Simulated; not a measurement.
# SnSe: an energy map of one atom, part 2 of 2

This session takes SnSe and sets out to map the energy of atom 2 (Se) over a plane.

DFT PBE+D3(BJ), scalar-relativistic, plane waves, PAW.

### Step 12. At p = -0.225, q = 0.000

File input.yaml:

```yaml
crystal:
  lattice:
    - [0.0, 2.9887688397, 2.9887688397]
    - [2.9887688397, 0.0, 2.9887688397]
    - [2.9887688397, 2.9887688397, 0.0]
  atoms:
    - { symbol: Sn, position: [0.0, 0.0, 0.0] }
    - { symbol: Se, position: [0.5, 0.5, 0.4467677046] }
basis:
  ecutwfc: 420
kpoints:
  mp_grid: { grid: [10, 10, 10] }
hamiltonian:
  xc: pbe
  dispersion: d3bj
scf:
  occupations: { method: gaussian, width: 0.05 }
output:
  forces: true
  stress: true
  eigenvalues: true
```

Command:

```bash
$ dft run input.yaml --threads 2 --pin off --max-ram 5120MiB --backend cpu --events-out ev --progress --plain --runs-dir out
```

The program printed (excerpt; [...] marks lines left out):

```text
Warning: RAYON_NUM_THREADS=2 ignored (pool sized by the plan → 2); use --threads N
[...]
Pseudopotentials: kind: paw
Pseudopotential: Sn, paw, valence charge 14, recommended cutoff 420 eV (normal), Sn.paw
Pseudopotential: Se, paw, valence charge 16, recommended cutoff 420 eV (normal), Se.paw
Functional definition: PBE
[...]
Crystal: 2 atoms, lattice volume = 53.396 Å³
Basis set: ecut = 420 eV, 1037 PW (Γ), exchange–correlation on 60×60×60 points (8 copies of the dense FFT grid, shifted against one another)
Bands: 19, of which v1, the nominal top of the filled ones, is band 15 counted from 1 (14 counted from 0)
Symmetry: 4 space group operations
Space group: Imm2 (ITA 44), of the structure as read, at distance tolerance 3.8e-5 Å
k-points: 171 of 1000 (time reversal used)
[...]
SCF iter   1: F=—  HF=-11494.852637 eV  |F-HF|=—  |Δ(HF+E_count)|=         —  Δρ=7.13e-4  dr2=2.94e-4  ethr=1.77e-3  ⟨swp⟩=5.8  Hψ=15799  notcnv=0
[...]
SCF iter   6: F=-11494.851833 eV  HF=-11494.851833 eV  |F-HF|=1.31e-8  |Δ(HF+E_count)|=   2.04e-7  Δρ=4.53e-6  dr2=1.67e-8  ethr=3.33e-10  ⟨swp⟩=3.0  Hψ=14080  notcnv=0
[...]
SCF converged after 6 iterations
Free energy (F): -11494.851833 eV
[...]
E sigma→0 (E₀):  -11494.851833 eV
Fermi energy:    9.672132 eV
[...]
--- Forces (eV/Å), atoms counted from 1 ---
  atom   1  Sn    -0.13911322    -0.13911322     0.00000000
  atom   2  Se     0.13906244     0.13906244     0.00000000
[...]
--- Stress (GPa, compression-positive) ---
        1.056770       0.253741      -0.000000
        0.253741       1.056770       0.000000
       -0.000000       0.000000       0.220206
  P = ⅓ Tr σ = 0.7779 GPa (7.779 kbar)
--- Band table (eV; the first three rows and the last of 171) ---
  k-point 0: bands = ["-38.3653", "-38.3644", "-38.3627", "-38.3571", "-38.3560", "-12.1796", "-12.1786", "-12.1772", "-12.1766", "-12.1730", "-4.6815", "4.4347", "7.0171", "7.1674", "7.1721", "13.4179", "13.4532", "13.8481", "15.2280"]
[...]
```

Wall time 12 s (2 threads of AMD EPYC (Zen 3), shared host); peak memory 0.49 GiB.

### Step 13. A run with other settings

Changes to input.yaml since step 12:

```diff
@@ -17,5 +17,7 @@
   occupations: { method: gaussian, width: 0.05 }
+  mixing: { algorithm: anderson, beta: 0.005, ndim: 1 }
+  max_iter: 100
 output:
   forces: true
+  eigenvalues: true
   stress: true
-  eigenvalues: true
```

Command:

```bash
$ dft run input.yaml --threads 2 --pin off --max-ram 5120MiB --backend cpu --events-out ev --progress --plain --runs-dir out
```

The program printed (excerpt; [...] marks lines left out):

```text
Warning: RAYON_NUM_THREADS=2 ignored (pool sized by the plan → 2); use --threads N
[...]
[... 4 set-up lines as earlier in the session ...]
[...]
Crystal: 2 atoms, lattice volume = 53.396 Å³
Basis set: ecut = 420 eV, 1037 PW (Γ), exchange–correlation on 60×60×60 points (8 copies of the dense FFT grid, shifted against one another)
Bands: 19, of which v1, the nominal top of the filled ones, is band 15 counted from 1 (14 counted from 0)
[... 2 set-up lines as earlier in the session ...]
k-points: 171 of 1000 (time reversal used)
[...]
SCF iter  35: F=-11494.851833 eV  HF=-11494.851833 eV  |F-HF|=2.37e-9  |Δ(HF+E_count)|=  3.64e-12  Δρ=2.01e-6  dr2=1.64e-9  ethr=5.46e-12  ⟨swp⟩=1.9  Hψ=11642  notcnv=0
[...]
SCF converged after 35 iterations
Free energy (F): -11494.851833 eV
[...]
E sigma→0 (E₀):  -11494.851833 eV
Fermi energy:    9.672147 eV
[...]
--- Forces (eV/Å), atoms counted from 1 ---
  atom   1  Sn    -0.13908460    -0.13908460     0.00000000
  atom   2  Se     0.13908345     0.13908345     0.00000000
[...]
--- Stress (GPa, compression-positive) ---
        1.056718       0.253723      -0.000000
        0.253723       1.056718       0.000000
       -0.000000       0.000000       0.220144
  P = ⅓ Tr σ = 0.7779 GPa (7.779 kbar)
--- Band table (eV; the first three rows and the last of 171) ---
  k-point 0: bands = ["-38.3650", "-38.3641", "-38.3623", "-38.3568", "-38.3557", "-12.1797", "-12.1787", "-12.1773", "-12.1767", "-12.1731", "-4.6815", "4.4347", "7.0171", "7.1674", "7.1721", "13.4178", "13.4531", "13.8481", "15.2280"]
[...]
```

It took 50 s on 2 threads of AMD EPYC (Zen 3), shared host; peak memory 0.7 GiB.

### Step 14. Can this result be trusted?

The program finished normally. That alone doesn't make the input a sound one.

Look at the input: scf.mixing.algorithm is anderson; scf.mixing.beta is 0.005; scf.mixing.ndim is 1. The risk: mixing too weak. The residual crept for many cycles and then fell at once, which so weak a step can't do by itself: the program changed its mixing. Several mixing settings were changed at once, so this run can't tell how much each is to blame.

To undo it: delete scf.mixing.algorithm, scf.mixing.beta and scf.mixing.ndim (the default then holds).

```
    run     ending  energy change  pressure (GPa)  gap (eV)  force (eV/Å)  cycles  time
step 12  converged              0             0.8      0.48          0.20       6  12 s
altered  converged   0.0 meV/atom             0.8      0.48          0.20      35  50 s
```

With the changed mixing the energy agrees within 0.5 meV/atom. Cost: 35 SCF cycles against 6, 50 s against 12 s.

### Step 15. p = 0.000, q = -0.225

Changes to input.yaml since step 12:

```diff
@@ -7,3 +7,3 @@
     - { symbol: Sn, position: [0.0, 0.0, 0.0] }
-    - { symbol: Se, position: [0.5, 0.5, 0.4467677046] }
+    - { symbol: Se, position: [0.4623590829, 0.4623590829, 0.5376409171] }
 basis:
```

Command:

```bash
$ dft run input.yaml --threads 2 --pin off --max-ram 5120MiB --backend cpu --events-out ev --progress --plain --runs-dir out
```

The program printed (excerpt; [...] marks lines left out):

```text
[...]
SCF converged after 6 iterations
Free energy (F): -11494.850078 eV
[...]
E sigma→0 (E₀):  -11494.850078 eV
Fermi energy:    9.653604 eV
[...]
--- Forces (eV/Å), atoms counted from 1 ---
  atom   1  Sn     0.00000000     0.00000000    -0.23058476
  atom   2  Se    -0.00000000    -0.00000000     0.23052419
[...]
--- Stress (GPa, compression-positive) ---
        0.227050       0.000000       0.000000
        0.000000       0.227050       0.000000
        0.000000       0.000000       1.969483
  P = ⅓ Tr σ = 0.8079 GPa (8.079 kbar)
--- Band table (eV; the first three rows and the last of 102) ---
  k-point 0: bands = ["-38.3668", "-38.3625", "-38.3625", "-38.3585", "-38.3569", "-12.1828", "-12.1806", "-12.1766", "-12.1741", "-12.1741", "-4.6827", "4.4339", "7.0137", "7.1717", "7.1717", "13.4084", "13.4084", "13.9052", "15.2608"]
[...]
```

It took 7.6 s on 2 threads of AMD EPYC (Zen 3), shared host; peak memory 0.44 GiB.

### Step 16. Variant: starting moments, spin_polarized true

Changes to input.yaml since step 15:

```diff
@@ -6,4 +6,4 @@
   atoms:
-    - { symbol: Sn, position: [0.0, 0.0, 0.0] }
-    - { symbol: Se, position: [0.4623590829, 0.4623590829, 0.5376409171] }
+    - { symbol: Sn, position: [0.0, 0.0, 0.0], spin: 0.2 }
+    - { symbol: Se, position: [0.4623590829, 0.4623590829, 0.5376409171], spin: 0.2 }
 basis:
@@ -19,3 +19,5 @@
   forces: true
+  eigenvalues: true
   stress: true
-  eigenvalues: true
+magnetization:
+  spin_polarized: true
```

Command:

```bash
$ dft run input.yaml --threads 2 --pin off --max-ram 5120MiB --backend cpu --events-out ev --progress --plain --runs-dir out
```

The program printed (excerpt; [...] marks lines left out):

```text
Warning: RAYON_NUM_THREADS=2 ignored (pool sized by the plan → 2); use --threads N
[...]
[... 4 set-up lines as earlier in the session ...]
[...]
Crystal: 2 atoms, lattice volume = 53.396 Å³
Basis set: ecut = 420 eV, 1037 PW (Γ), exchange–correlation on 60×60×60 points (8 copies of the dense FFT grid, shifted against one another)
Bands: 20, of which v1, the nominal top of the filled ones, is band 15 counted from 1 (14 counted from 0)
[... 2 set-up lines as earlier in the session ...]
Magnetic group: BNS 107.227 (UNI 887), of the structure as read, at distance tolerance 3.8e-5 Å
k-points: 102 of 1000 (time reversal used)
[...]
Starting moments: Σ|m| = 0.4 μB on 2 of 2 sites
[...]
WARN: the starting moments were not kept: the SCF closed with an absolute magnetisation of 5.6e-6 μB, where they sum to 0.4 μB in size (2 sites). That is at most 0.1 of that sum. Measured as dr2_m measures the in/out step, that magnetisation stands 2.9e-12 eV from none, at or under the [...]
SCF converged after 13 iterations
Magnetization: 0.0000 μB (15.0000 up, 15.0000 down)
Absolute magnetization: 0.0000 μB (∫|ρ↑−ρ↓|, with the PAW one-centre terms)
Spin contamination: 0.0000 ħ² per cell (⟨S²⟩ above its minimum at these occupations)
Per-site moments (μB) at R_I (Å): [(-5.525883142250861e-7, 1.140054646272126), (2.361863556425527e-6, 1.140054646272126)]
Free energy (F): -11494.850078 eV
[...]
E sigma→0 (E₀):  -11494.850078 eV
Fermi energy:    9.653644 eV
[...]
--- Forces (eV/Å), atoms counted from 1 ---
  atom   1  Sn     0.00000000     0.00000000    -0.23055383
  atom   2  Se    -0.00000000    -0.00000000     0.23055921
[...]
--- Stress (GPa, compression-positive) ---
        0.227011       0.000000       0.000000
        0.000000       0.227011       0.000000
        0.000000       0.000000       1.969532
  P = ⅓ Tr σ = 0.8079 GPa (8.079 kbar)
--- Band table (eV; the first three rows and the last of 204) ---
  k-point 0 ↑: bands = ["-38.3664", "-38.3621", "-38.3621", "-38.3581", "-38.3566", "-12.1827", "-12.1805", "-12.1765", "-12.1739", "-12.1739", "-4.6827", "4.4339", "7.0137", "7.1717", "7.1717", "13.4084", "13.4084", "13.9052", "15.2608", "15.6088"]
[...]
```

Wall time 25 s (2 threads of AMD EPYC (Zen 3), shared host); peak memory 0.52 GiB.

```
    run     ending  energy change  pressure (GPa)  gap (eV)  force (eV/Å)  cycles   time
step 15  converged              0             0.8      0.58          0.23       6  7.6 s
variant  converged   0.0 meV/atom             0.8      0.58          0.23      13   25 s
```

With the changed spin polarisation the energy stays within 0.5 meV/atom: no moment survives, so both runs end on the same non-magnetic state.

### Step 17. At p = -0.225, q = -0.225

Changes to input.yaml since step 15:

```diff
@@ -7,3 +7,3 @@
     - { symbol: Sn, position: [0.0, 0.0, 0.0] }
-    - { symbol: Se, position: [0.4623590829, 0.4623590829, 0.5376409171] }
+    - { symbol: Se, position: [0.4623590829, 0.4623590829, 0.4844086217] }
 basis:
```

Command:

```bash
$ dft run input.yaml --threads 2 --pin off --max-ram 5120MiB --backend cpu --events-out ev --progress --plain --runs-dir out
```

The program printed (excerpt; [...] marks lines left out):

```text
Warning: RAYON_NUM_THREADS=2 ignored (pool sized by the plan → 2); use --threads N
[...]
[... 4 set-up lines as earlier in the session ...]
[...]
Crystal: 2 atoms, lattice volume = 53.396 Å³
Basis set: ecut = 420 eV, 1037 PW (Γ), exchange–correlation on 60×60×60 points (8 copies of the dense FFT grid, shifted against one another)
Bands: 19, of which v1, the nominal top of the filled ones, is band 15 counted from 1 (14 counted from 0)
[... 2 set-up lines as earlier in the session ...]
k-points: 282 of 1000 (time reversal used)
[...]
SCF iter   1: F=—  HF=-11494.826505 eV  |F-HF|=—  |Δ(HF+E_count)|=         —  Δρ=9.48e-4  dr2=6.34e-4  ethr=1.77e-3  ⟨swp⟩=5.9  Hψ=26215  notcnv=0
[...]
SCF iter   6: F=-11494.825594 eV  HF=-11494.825594 eV  |F-HF|=6.80e-8  |Δ(HF+E_count)|=   2.37e-8  Δρ=1.04e-5  dr2=5.08e-8  ethr=3.33e-10  ⟨swp⟩=6.0  Hψ=26200  notcnv=0
[...]
SCF converged after 6 iterations
Free energy (F): -11494.825594 eV
[...]
E sigma→0 (E₀):  -11494.825594 eV
Fermi energy:    9.687343 eV
[...]
--- Forces (eV/Å), atoms counted from 1 ---
  atom   1  Sn    -0.18767342    -0.18767342    -0.30315975
  atom   2  Se     0.18763628     0.18763628     0.30312893
[...]
--- Stress (GPa, compression-positive) ---
        1.249628       0.170796       0.233472
        0.170796       1.249628       0.233472
        0.233472       0.233472       2.166051
  P = ⅓ Tr σ = 1.5551 GPa (15.551 kbar)
--- Band table (eV; the first three rows and the last of 282) ---
  k-point 0: bands = ["-38.3976", "-38.3969", "-38.3869", "-38.3834", "-38.3797", "-12.1582", "-12.1579", "-12.1524", "-12.1496", "-12.1487", "-4.7396", "4.4711", "6.9554", "7.0506", "7.2819", "13.0617", "13.4474", "13.7089", "15.3937"]
[...]
```

Wall time 18 s (2 threads of AMD EPYC (Zen 3), shared host); peak memory 0.59 GiB.

### Step 18. The scan collected

Energy above the undisturbed cell in eV/cell; points alike by symmetry are filled in, and a dash was not computed:

```csv
p \ q,-0.450,-0.225,0.000,0.225,0.450
-0.450,0.351,0.170,0.132,0.170,0.351
-0.225,0.210,0.041,0.015,0.041,0.210
0.000,0.172,0.016,0.000,0.016,0.172
0.225,0.210,0.041,0.015,0.041,0.210
0.450,0.351,0.170,0.132,0.170,0.351
```

Pressure in GPa:

```
 p \ q  -0.450  -0.225  0.000  0.225  0.450
-0.450     6.1     3.8    3.2    3.8    6.1
-0.225     4.3     1.6    0.8    1.6    4.3
 0.000     3.7     0.8    0.0    0.8    3.7
 0.225     4.3     1.6    0.8    1.6    4.3
 0.450     6.1     3.8    3.2    3.8    6.1
```

Gap on the mesh in eV:

```csv
p \ q,-0.450,-0.225,0.000,0.225,0.450
-0.450,0.47,0.53,0.45,0.53,0.47
-0.225,0.58,0.46,0.48,0.46,0.58
0.000,0.73,0.58,0.52,0.58,0.73
0.225,0.58,0.46,0.48,0.46,0.58
0.450,0.47,0.53,0.45,0.53,0.47
```

### Step 19. Results

What follows sums up all 2 parts.

```
                                                                                       quantity                                       value
                                                                                  highest point  0.351 eV/cell at (p, q) = (-0.450, -0.450)
                                                              lowest point away from the origin            0.015 eV/cell at (-0.225, 0.000)
                                      step 5, run with occupations.method cold (against step 4)                                0.0 meV/atom
                     step 8, run with occupations.method fixed, width left out (against step 7)                     converged, 6 SCF cycles
step 13, run with mixing.algorithm anderson, mixing.beta 0.005, mixing.ndim 1 (against step 12)                    converged, 35 SCF cycles
                      step 16, run with starting moments, spin_polarized true (against step 15)                                0.0 meV/atom
```

What this shows: No computed point lies below the origin. The gap on the mesh runs from 0.45 to 0.73 eV over the map.
